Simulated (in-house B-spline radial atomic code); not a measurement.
**Pu⁵⁶⁺: excited configurations**

How much energy does it take to promote electrons of Pu⁵⁶⁺ to other shells? Each configuration is solved by itself and compared with the reference.

Program: in-house B-spline radial atomic code version 1. Level of theory: Dirac-Hartree-Fock, average of configuration, Fermi nucleus, basis-set limit. These are calculated values, not measurements, unless marked.

### 1 Starting point

```
element       : plutonium (Z = 94)
charge        : +56
electrons     : 38
configuration : [Kr] 4d2
Hamiltonian   : Dirac-Coulomb
nucleus       : Fermi, rms radius 5.895 fm
```

The outer shells:

[Kr] 4d2
```
[Kr] core
4d [↑ ][↑ ][  ][  ][  ]
```

The boxes draw the filling by Hund's rule, which heavy ions in jj coupling don't follow; these runs average over all states of the configuration.

The run's settings:

```ini
Z = 94
electrons = 38.0
configuration = [Kr] 4d2
hamiltonian = dirac
method = hf
spin_polarised = False
nucleus = fermi
rms_radius = 5.8948
mass_number = 244
atomic_mass = 244.064204401
speed_of_light = 137.035999084
```

This reference run was done before. Its total energy is -27224.134344 hartree, and its levels are (the highest eight at most):

```tsv
orbital	occupation	energy (eV)	<r> (bohr)
3p3/2	4	-7593.65	0.1493
3d3/2	4	-7024.29	0.1287
3d5/2	6	-6817.53	0.1339
4s1/2	2	-4208.44	0.2839
4p1/2	2	-4031.67	0.2791
4p3/2	4	-3691.44	0.3048
4d3/2	0.8	-3450.83	0.2914
4d5/2	1.2	-3382.66	0.2984
```

### 2 Configuration [Ar] 3d9 4s2 4p6 4d2 7d1

Settings: those of step 1 with these lines changed.

```diff
@@ -2,3 +2,3 @@
 electrons = 38.0
-configuration = [Kr] 4d2
+configuration = [Ar] 3d9 4s2 4p6 4d2 7d1
 hamiltonian = dirac
```

The program writes no log. Results of the run, from its result record (rounded, main fields):

```text
{
  "status": "converged",
  "iterations": 8,
  "energy [hartree]": {"total": -27007.6892305, "kinetic": 33994.1213438, "nuclear": -65514.3458154, "coulomb": 4858.9298903, "exact_exchange": -346.394649283},
  "breit [hartree]": {"gaunt": 43.46318, "retardation": -4.461665, "frequency_dependence": -1.124161},
  "qed [hartree]": {"self_energy": 37.2587, "uehling": -9.596713, "wichmann_kroll": 0.5237749},
  "total_with_corrections [hartree]": -26941.5896627,
  "orbitals [hartree, bohr; first row names the columns]": [
    ["name", "occ", "eps", "<r>"],
    ["1s1/2", 2.0, -4629.8413, 0.013227],
    ["2s1/2", 2.0, -976.5283, 0.054601],
    ["2p1/2", 2.0, -945.8849, 0.04413],
    ["2p3/2", 4.0, -788.78918, 0.054539],
    ["3s1/2", 2.0, -335.18651, 0.14007],
    ["3p1/2", 2.0, -321.66066, 0.1313],
    ["3p3/2", 4.0, -283.43338, 0.1487],
    ["3d3/2", 3.6, -263.14906, 0.12799],
    ["3d5/2", 5.4, -255.46038, 0.1331],
    ["4s1/2", 2.0, -157.28373, 0.28188],
    ["4p1/2", 2.0, -150.84332, 0.27687],
    ["4p3/2", 4.0, -138.1033, 0.30231],
    ["4d3/2", 0.8, -129.40065, 0.28835],
    ["4d5/2", 1.2, -126.83344, 0.29532],
    ["7d3/2", 0.4, -37.077904, 1.1028],
    ["7d5/2", 0.6, -36.6977, 1.1148]
  ],
  "sum_r [bohr^k]": {"-1": 697.1391, "1": 6.780845, "2": 2.742486},
  "energy_minus_base [hartree]": 216.445114,
  "energy_minus_base_with_corrections [hartree]": 216.155506
}
```

It took 0.67 s on 1 thread, shared host.

energy_minus_base is the energy less that of the reference run.

### 3 [Ar] 3d9 4s2 4p6 4d2 5g1

Settings: those of step 2 with these lines changed.

```diff
@@ -2,3 +2,3 @@
 electrons = 38.0
-configuration = [Ar] 3d9 4s2 4p6 4d2 7d1
+configuration = [Ar] 3d9 4s2 4p6 4d2 5g1
 hamiltonian = dirac
```

Results of the run:

```text
{
  "status": "converged",
  "iterations": 8,
  "energy [hartree]": {"total": -27037.6083855, "kinetic": 34023.1959415, "nuclear": -65615.7828294, "coulomb": 4901.57573971, "exact_exchange": -346.597237298},
  "breit [hartree]": {"gaunt": 43.44417, "retardation": -4.458109, "frequency_dependence": -1.123932},
  "qed [hartree]": {"self_energy": 37.25758, "uehling": -9.596646, "wichmann_kroll": 0.5237711},
  "total_with_corrections [hartree]": -26971.5249905,
  "orbitals [hartree, bohr; first row names the columns]": [
    ["name", "occ", "eps", "<r>"],
    ["1s1/2", 2.0, -4628.76, 0.013227],
    ["2s1/2", 2.0, -975.41628, 0.0546],
    ["2p1/2", 2.0, -944.78156, 0.044129],
    ["2p3/2", 4.0, -787.67612, 0.054537],
    ["3s1/2", 2.0, -334.00068, 0.14005],
    ["3p1/2", 2.0, -320.4813, 0.13129],
    ["3p3/2", 4.0, -282.24438, 0.14868],
    ["3d3/2", 3.6, -261.9733, 0.12797],
    ["3d5/2", 5.4, -254.28119, 0.13309],
    ["4s1/2", 2.0, -156.13539, 0.2821],
    ["4p1/2", 2.0, -149.69507, 0.2771],
    ["4p3/2", 4.0, -136.98444, 0.30266],
    ["4d3/2", 0.8, -128.27319, 0.28879],
    ["4d5/2", 1.2, -125.71356, 0.2958],
    ["5g7/2", 0.44444, -66.848169, 0.4566],
    ["5g9/2", 0.55556, -66.711741, 0.45838]
  ],
  "sum_r [bohr^k]": {"-1": 698.2182, "1": 6.131446, "2": 1.59078},
  "energy_minus_base [hartree]": 186.525959,
  "energy_minus_base_with_corrections [hartree]": 186.220178
}
```

It took 0.84 s on 1 thread, shared host.

Radial density 4πr²n(r) and radial functions P(r) = rR(r):

```tsv
r (bohr)	4πr²n	3d5/2	4d5/2	5g9/2
0.00118	31.72	0.0001	0.0001	0.0000
0.00172	49.78	0.0003	0.0002	0.0000
0.00251	74.54	0.0009	0.0006	0.0000
0.00368	104.6	0.0027	0.0018	0.0000
0.00537	132.5	0.0077	0.0052	0.0000
0.00786	147.4	0.0219	0.0148	0.0000
0.0115	141.6	0.0596	0.0401	0.0000
0.0168	129.6	0.1540	0.1033	0.0000
0.0246	144.8	0.3733	0.2483	0.0002
0.0359	178.1	0.8132	0.5309	0.0013
0.0525	162.2	1.5451	0.9654	0.0068
0.0768	133.9	2.4074	1.3423	0.0308
0.112	159.3	2.8358	1.0933	0.1199
0.164	100.7	2.2593	-0.2606	0.3891
0.240	56.94	1.0309	-1.8549	0.9597
0.351	38.46	0.2138	-1.8641	1.6019
0.513	5.870	0.0145	-0.6678	1.5195
0.750	0.4093	0.0002	-0.0673	0.6216
1.10	0.004978	0.0000	-0.0011	0.0710
1.60	1.880e-06	0.0000	0.0000	0.0014
```

Clear maxima of the radial density (full grid of the record): 0.0079, 0.043, 0.11 bohr.

X-ray form factor of the spherical density:

```tsv
sinθ/λ (1/Å)	f (electrons)
0	38.000
0.1	37.883
0.2	37.537
0.3	36.973
0.4	36.212
0.6	34.203
0.8	31.748
1	29.095
1.4	23.970
1.8	19.790
2.5	14.923
4	8.968
6	5.336
```

### 4 Run with [Ar] 3d10 4s2 4p5 4d2 5d1

Settings: those of step 3 with these lines changed.

```diff
@@ -2,3 +2,3 @@
 electrons = 38.0
-configuration = [Ar] 3d9 4s2 4p6 4d2 5g1
+configuration = [Ar] 3d10 4s2 4p5 4d2 5d1
 hamiltonian = dirac
```

Results of the run:

```text
{
  "status": "converged",
  "iterations": 8,
  "energy [hartree]": {"total": -27159.904689, "kinetic": 34128.4858534, "nuclear": -65924.7827521, "coulomb": 4989.25184901, "exact_exchange": -352.859639298},
  "breit [hartree]": {"gaunt": 43.6313, "retardation": -4.479043, "frequency_dependence": -1.114499},
  "qed [hartree]": {"self_energy": 37.21501, "uehling": -9.589071, "wichmann_kroll": 0.52331},
  "total_with_corrections [hartree]": -27093.6812345,
  "orbitals [hartree, bohr; first row names the columns]": [
    ["name", "occ", "eps", "<r>"],
    ["1s1/2", 2.0, -4625.2334, 0.013226],
    ["2s1/2", 2.0, -971.74267, 0.054618],
    ["2p1/2", 2.0, -941.07491, 0.044147],
    ["2p3/2", 4.0, -784.02722, 0.054574],
    ["3s1/2", 2.0, -331.84686, 0.14047],
    ["3p1/2", 2.0, -318.21741, 0.13185],
    ["3p3/2", 4.0, -280.27249, 0.14942],
    ["3d3/2", 4.0, -259.43099, 0.12863],
    ["3d5/2", 6.0, -251.82102, 0.1338],
    ["4s1/2", 2.0, -155.28524, 0.28325],
    ["4p1/2", 1.6667, -149.00544, 0.27826],
    ["4p3/2", 3.3333, -136.44397, 0.30384],
    ["4d3/2", 0.8, -127.58259, 0.28969],
    ["4d5/2", 1.2, -125.06265, 0.29661],
    ["5d3/2", 0.4, -76.242592, 0.5134],
    ["5d5/2", 0.6, -75.114324, 0.52197]
  ],
  "sum_r [bohr^k]": {"-1": 701.5053, "1": 6.051133, "2": 1.596845},
  "energy_minus_base [hartree]": 64.2296555,
  "energy_minus_base_with_corrections [hartree]": 64.0639337
}
```

Run time: 0.65 s. Hardware: 1 thread, shared host.

### 5 Configuration [Ar] 3d10 4s2 4p5 4d2 6f1

Settings: those of step 4 with these lines changed.

```diff
@@ -2,3 +2,3 @@
 electrons = 38.0
-configuration = [Ar] 3d10 4s2 4p5 4d2 5d1
+configuration = [Ar] 3d10 4s2 4p5 4d2 6f1
 hamiltonian = dirac
```

Results of the run:

```text
{
  "status": "converged",
  "iterations": 8,
  "energy [hartree]": {"total": -27132.5112956, "kinetic": 34099.9053296, "nuclear": -65843.2791087, "coulomb": 4963.43013869, "exact_exchange": -352.567655224},
  "breit [hartree]": {"gaunt": 43.58905, "retardation": -4.471552, "frequency_dependence": -1.114432},
  "qed [hartree]": {"self_energy": 37.21545, "uehling": -9.589523, "wichmann_kroll": 0.5233344},
  "total_with_corrections [hartree]": -27066.3225127,
  "orbitals [hartree, bohr; first row names the columns]": [
    ["name", "occ", "eps", "<r>"],
    ["1s1/2", 2.0, -4626.1085, 0.013226],
    ["2s1/2", 2.0, -972.56165, 0.054615],
    ["2p1/2", 2.0, -941.91109, 0.044144],
    ["2p3/2", 4.0, -784.84359, 0.054569],
    ["3s1/2", 2.0, -332.52221, 0.14044],
    ["3p1/2", 2.0, -318.90461, 0.13182],
    ["3p3/2", 4.0, -280.93946, 0.14937],
    ["3d3/2", 4.0, -260.12133, 0.12859],
    ["3d5/2", 6.0, -252.50427, 0.13376],
    ["4s1/2", 2.0, -155.84398, 0.28312],
    ["4p1/2", 1.6667, -149.56576, 0.27812],
    ["4p3/2", 3.3333, -136.98996, 0.30362],
    ["4d3/2", 0.8, -128.12601, 0.29019],
    ["4d5/2", 1.2, -125.60154, 0.29713],
    ["6f5/2", 0.42857, -48.286474, 0.77927],
    ["6f7/2", 0.57143, -48.081771, 0.78333]
  ],
  "sum_r [bohr^k]": {"-1": 700.6382, "1": 6.313275, "2": 1.986305},
  "energy_minus_base [hartree]": 91.6230489,
  "energy_minus_base_with_corrections [hartree]": 91.4226556
}
```

It took 0.79 s on 1 thread, shared host.

### 6 Configuration [Kr] 4d1 7f1

Settings: those of step 5 with these lines changed.

```diff
@@ -2,3 +2,3 @@
 electrons = 38.0
-configuration = [Ar] 3d10 4s2 4p5 4d2 6f1
+configuration = [Kr] 4d1 7f1
 hamiltonian = dirac
```

Results of the run:

```text
{
  "status": "converged",
  "iterations": 8,
  "energy [hartree]": {"total": -27133.9154792, "kinetic": 34117.5427664, "nuclear": -65846.3313114, "coulomb": 4950.40514175, "exact_exchange": -355.532075935},
  "breit [hartree]": {"gaunt": 43.70419, "retardation": -4.485314, "frequency_dependence": -1.123876},
  "qed [hartree]": {"self_energy": 37.2431, "uehling": -9.59273, "wichmann_kroll": 0.523558},
  "total_with_corrections [hartree]": -27067.610078,
  "orbitals [hartree, bohr; first row names the columns]": [
    ["name", "occ", "eps", "<r>"],
    ["1s1/2", 2.0, -4626.2296, 0.013227],
    ["2s1/2", 2.0, -973.01285, 0.054618],
    ["2p1/2", 2.0, -942.32851, 0.044145],
    ["2p3/2", 4.0, -785.30322, 0.054569],
    ["3s1/2", 2.0, -333.00637, 0.14042],
    ["3p1/2", 2.0, -319.41209, 0.13168],
    ["3p3/2", 4.0, -281.43126, 0.14917],
    ["3d3/2", 4.0, -260.58282, 0.12857],
    ["3d5/2", 6.0, -252.96254, 0.13374],
    ["4s1/2", 2.0, -156.41672, 0.28302],
    ["4p1/2", 2.0, -149.90497, 0.27815],
    ["4p3/2", 4.0, -137.30468, 0.30371],
    ["4d3/2", 0.4, -128.61592, 0.29],
    ["4d5/2", 0.6, -126.08574, 0.29697],
    ["7f5/2", 0.42857, -35.132589, 1.1109],
    ["7f7/2", 0.57143, -35.004188, 1.1156]
  ],
  "sum_r [bohr^k]": {"-1": 700.6708, "1": 6.644743, "2": 2.69403},
  "energy_minus_base [hartree]": 90.2188653,
  "energy_minus_base_with_corrections [hartree]": 90.1350903
}
```

It took 0.75 s on 1 thread, shared host.

### 7 Energies above the reference

| net move | configuration | energy above the reference (eV) | with Breit, QED, recoil (eV) | largest <r> (bohr) |
| --- | --- | --- | --- | --- |
| 4p → 5d | [Ar] 3d10 4s2 4p5 4d2 5d1 | 1747.78 | 1743.27 | 0.522 |
| 4d → 7f | [Kr] 4d1 7f1 | 2454.98 | 2452.70 | 1.12 |
| 4p → 6f | [Ar] 3d10 4s2 4p5 4d2 6f1 | 2493.19 | 2487.74 | 0.783 |
| 3d → 5g | [Ar] 3d9 4s2 4p6 4d2 5g1 | 5075.63 | 5067.31 | 0.458 |
| 3d → 7d | [Ar] 3d9 4s2 4p6 4d2 7d1 | 5889.77 | 5881.89 | 1.11 |

Quantum defects of the promoted electron, δ = n − ζ/√(−2ε) with ζ = 57 and ε its orbital energy in hartree:

| promotion | δ |
| --- | --- |
| 4p → 5d | 0.363 |
| 4d → 7f | 0.193 |
| 4p → 6f | 0.193 |
| 3d → 5g | 0.068 |
| 3d → 7d | 0.360 |

What this shows: The energies run from 1747.78 eV (4p → 5d) to 5889.77 eV (3d → 7d). Koopmans' estimate of the ionisation threshold is 3382.66 eV; 2 configurations exceed it by over 2 % and could autoionise. Of those tabulated, the defect is largest for 5d (0.36) and least for 5g (0.07). Two partly filled shells share a symmetry and can mix in the average, which may lower the energy, for: 4p → 5d; 3d → 5g; 3d → 7d. These are averages over configurations, without correlation, not spectroscopic levels.
